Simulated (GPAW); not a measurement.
HfTeSe:

```xyz
3
Lattice="3.8840 0.0000 0.0000 -1.9420 3.3637 0.0000 0.0000 0.0000 6.7696" Properties=species:S:1:pos:R:3 pbc="T T T"
Hf    0.0000    0.0000    6.6461
Te    1.9420    1.1212    1.6972
Se    0.0000    2.2424    5.1958
```

The cell comes from a database or a generator and needn't be the stable form of this composition.

* Program: GPAW 26.7.0
* Task: relaxation of cell and atoms
* Functional: PBE
* Potentials or basis: GPAW PAW data sets (gpaw-data 1.2.1)
* Cutoff: 600 eV
* Basis: pw
* k mesh: 8 × 8 × 4
* Occupations: fermi-dirac, width 0.05 eV
* Spin: no spin polarisation

At the start: pressure 1.0 GPa; volume 29.48 Å³/atom.

Problem. Where does the relaxation end?

Solution. Over 15 steps the energy falls by 4.9 meV/atom and the volume is 30.97 Å³/atom (+5.0 %); space group P3m1 (No. 156, to 0.05 Å).

Step by step:
| step | energy change (eV) | largest force (eV/Å) | pressure (GPa) | volume (Å³) |
| --- | --- | --- | --- | --- |
| 1 | 0.0000 | 0.2749 | 0.98 | 88.44 |
| 2 | -0.0034 | 0.1954 | 0.65 | 88.67 |
| 3 | -0.0077 | 0.0290 | -0.22 | 89.27 |
| 4 | -0.0080 | 0.0281 | -0.25 | 89.26 |
| 5 | -0.0104 | 0.0849 | -0.22 | 88.95 |
| 6 | -0.0108 | 0.0716 | -0.05 | 88.76 |
| 7 | -0.0110 | 0.0404 | 0.11 | 88.64 |
| 8 | -0.0111 | 0.0246 | 0.16 | 88.63 |
| 9 | -0.0113 | 0.0250 | 0.20 | 88.70 |
| 10 | -0.0115 | 0.0552 | 0.18 | 88.83 |
| 11 | -0.0118 | 0.0926 | 0.12 | 89.16 |
| 12 | -0.0123 | 0.1221 | 0.02 | 89.77 |
| 13 | -0.0133 | 0.1245 | -0.08 | 90.84 |
| 14 | -0.0142 | 0.0764 | -0.10 | 92.16 |
| 15 | -0.0146 | 0.0188 | -0.04 | 92.90 |

Final structure:
```cif
data_structure
_symmetry_space_group_name_H-M 'P 1'
_symmetry_Int_Tables_number 1
_cell_length_a 3.8626
_cell_length_b 3.8626
_cell_length_c 7.1898
_cell_angle_alpha 90.000
_cell_angle_beta 90.000
_cell_angle_gamma 120.000
_cell_volume 92.90
loop_
_atom_site_label
_atom_site_type_symbol
_atom_site_fract_x
_atom_site_fract_y
_atom_site_fract_z
_atom_site_occupancy
Hf1 Hf 0.00000 0.00000 0.98244 1
Te1 Te 0.66667 0.33333 0.24191 1
Se1 Se 0.33333 0.66667 0.77565 1
```

Caveat: the real-space grid changes only in steps as the cell moves; this functional lacks dispersion, which binds the layers, so the pressure and a relaxed spacing across them are unreliable.

Timing: the PBE cell relaxation behind this (3 atoms in its input) took 12 min of wall time on one thread of Intel Xeon Platinum 8375C (Ice Lake). The host was shared with other jobs, which can slow a run.
